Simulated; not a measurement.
# SmHfW: from a guess to a relaxed structure, part 2 of 2

Aim: relax a trial structure of SmHfW and see where it ends.

DFT PBE, scalar-relativistic, plane waves, PAW; 4f electrons in the core of a trivalent norm-conserving potential. The steps go on from the part before.

### Step 4. Full relaxation

The end of the coarse run is made exact in the group found at a tolerance of 0.06 Å and reduced to its primitive cell.

input.yaml

```yaml
crystal:
  lattice:
    - [4.2169248728, 0.0, 0.0]
    - [0.0, 4.2169248728, 0.0]
    - [0.0, 0.0, 4.8656632046]
  atoms:
    - { symbol: Sm, position: [0.0, 0.0, 0.0] }
    - { symbol: Hf, position: [0.5, 0.5, 0.0] }
    - { symbol: W, position: [0.5, 0.5, 0.5] }
basis:
  ecutwfc: 690
kpoints:
  mp_grid: { grid: [12, 12, 10] }
hamiltonian:
  xc: pbe
  pseudopotentials:
    kind: paw
    paw: { Sm: "pseudopotentials/pbe/nc/lanthanide_3plus/Sm.nc.paw" }
scf:
  occupations: { method: gaussian, width: 0.1 }
output:
  forces: true
  stress: true
  eigenvalues: true
  write_density: true
  write_potential: true
  elf: true
  volumetric_format: npy
relax:
  adjacent_minimum: "off"
  f_tol: 0.01
  max_steps: 80
  cell: { stress_tol: 0.05 }
```

Run with:

```sh
> dft run input.yaml --threads 1 --pin off --max-ram 2560MiB --backend cpu --events-out ev --progress --plain --runs-dir out
```

Output (excerpt; [...] marks lines left out):

```text
Warning: RAYON_NUM_THREADS=1 ignored (pool sized by the plan → 1); use --threads N
Sm: read from a norm-conserving record beside PAW files; such a site has no one-centre terms, and under a hybrid no exact exchange with its core (scaled_semilocal), whatever hamiltonian.pseudopotentials.frozen_core_exchange says
[...]
Pseudopotentials: kind: paw
Pseudopotential: Sm, nc, valence charge 11, recommended cutoff 680.284656 eV (normal), <dir>
Pseudopotential: Hf, paw, valence charge 26, recommended cutoff 420 eV (normal), Hf.paw
Pseudopotential: W, paw, valence charge 14, recommended cutoff 420 eV (normal), W.paw
Functional definition: PBE
[...]
Crystal: 3 atoms, lattice volume = 86.523 Å³
Basis set: ecut = 690 eV, 3553 PW (Γ), exchange–correlation on 80×80×90 points (8 copies of the dense FFT grid, shifted against one another)
[...]
  atom   2  Hf    -0.00000000    -0.00000000     0.00000000
  atom   3  W     -0.00000000    -0.00000000     0.00000000
[...]
--- Stress (GPa, compression-positive) ---
       -0.011277       0.000000       0.000000
        0.000000      -0.011277       0.000000
        0.000000       0.000000       0.000209
  P = ⅓ Tr σ = -0.0074 GPa (-0.074 kbar)
--- Band table (eV; the first three rows and the last of 168) ---
[...]
--- Relaxed structure (3 steps of the walk, 3 accepted, 1 SCFs on fresh bases) ---
  F+E_penalty+E_count = -27190.80706557 eV   max|allowed force component| = 7.468e-29 eV/Å   (the final SCF, on the basis selected at the relaxed cell)
  cell:  # Å, volume = 87.1308 Å³
    - [4.216337630886608, 9.181108007159098e-35, 0.0]
    - [9.181108007159098e-35, 4.216337630886608, 0.0]
    - [0.0, 0.0, 4.901182493811589]
  atoms:
    - { symbol: Sm, position: [-1.2488281983992587e-36, -1.4867002361895938e-37, 0.0] }
    - { symbol: Hf, position: [0.49999999999999994, 0.49999999999999994, 0.0] }
    - { symbol: W, position: [0.49999999999999994, 0.49999999999999994, 0.49999999999999994] }
```

It took 6.7 min on 1 thread of Arm Neoverse N1, shared host; peak memory 0.92 GiB.

The steps of the relaxation:

| step | E - E(step 1) (eV/cell) | largest force component (eV/Å) | pressure (GPa) | volume (Å³) |
| --- | --- | --- | --- | --- |
| 1 | 0.0000 | 0.0000 | 0.64 | 86.52 |
| 2 | -0.0032 | 0.0000 | -0.17 | 87.40 |
| 3 | -0.0033 | 0.0000 | -0.01 | 87.13 |
| 4 | -0.0033 | 0.0000 | -0.01 | 87.13 |

Step 1 is the start. Step 4 repeats the geometry before it on a plane-wave basis chosen anew for that cell, so its energy need not be comparable with the rows above.

|  | before | after | change |
| --- | --- | --- | --- |
| a (Å) | 4.217 | 4.216 | 0.0 % |
| b (Å) | 4.217 | 4.216 | 0.0 % |
| c (Å) | 4.866 | 4.901 | +0.7 % |
| volume (Å³/atom) | 28.84 | 29.04 | +0.7 % |
| shortest distance (Å) | 2.433 | 2.451 | +0.7 % |
| space group (0.01 Å) | P4/mmm | P4/mmm | same |

The run keeps the 16 symmetry operations of the start, so it could not have lowered the symmetry.

Density in a lattice plane of the grid's cell (edges 4.22 and 4.90 Å, at 0.500 of the third edge), which holds Hf and W.

Ten even steps from '0' (0.06 e/Å³) to '9' (35.66 e/Å³):
```
00000001367631000000
00000000133310000000
00000000001000000000
00000000000000000000
00000000000000000000
00000000000000000000
00000000000000000000
00000000011100000000
00000000111110000000
00000000111110000000
00000000111110000000
00000000011100000000
00000000000000000000
00000000000000000000
00000000000000000000
00000000000000000000
00000000001000000000
00000000133310000000
00000001367631000000
00000001489841000000
```
Columns run along the first of these edges and rows up along the second, over one cell in 20 and 20 even steps from the bottom left corner. Atoms in the plane (fractional): Hf at (0.50, 0.00), W at (0.50, 0.50).

ELF in the same plane.

Ten even steps from '0' (0.01) to '9' (0.84):
```
55431258999998521345
55432236899986322345
55543223567653223455
55554322333332234555
45555443333333445555
44444433444443344444
44433234567654323344
43321136887886311233
33211147742477411123
33210147620267410123
33211147742477411123
43321136887886311233
44433234567654323344
44444433444443344444
45555443333333445555
55554322333332234555
55543223567653223455
55432236899986322345
55431258999998521345
55431258999998521345
```
Columns run along the first of these edges and rows up along the second, over one cell in 20 and 20 even steps from the bottom left corner. Atoms in the plane (fractional): Hf at (0.50, 0.00), W at (0.50, 0.50).

Both are smooth fields of the valence electrons: close to the nuclei they are not physical.

Outside the cores ELF peaks at 0.51 between the atoms, 1.7 Å from W.

### Step 5. Summary of results

This closing draws on all 2 parts. Changes of volume or cell count from the first structure of part 1.

| quantity | value |
| --- | --- |
| symmetry at the end (tolerance 0.05 Å) | space group P4/mmm (No. 123) |
| conventional cell | a = 4.216 Å, b = 4.216 Å, c = 4.901 Å, α = 90.00°, β = 90.00°, γ = 90.00° |
| volume | 29.04 Å³/atom |
| energy over the elements | +1.87 eV/atom |
| gap on the mesh | none (metal) |

What this shows: The space group P4/mmm (No. 123) is kept, and the volume per atom grows by 51.2 % from the first guess. With a positive formation energy it can't be a ground state. No finished test with a distortion of lower symmetry is shown, so the end may be a saddle point. Spin-orbit coupling is left out for Hf, Sm, W. The lanthanide's 4f electrons sit in the core of its potential, so it is trivalent by construction and shows no f bands or moments.

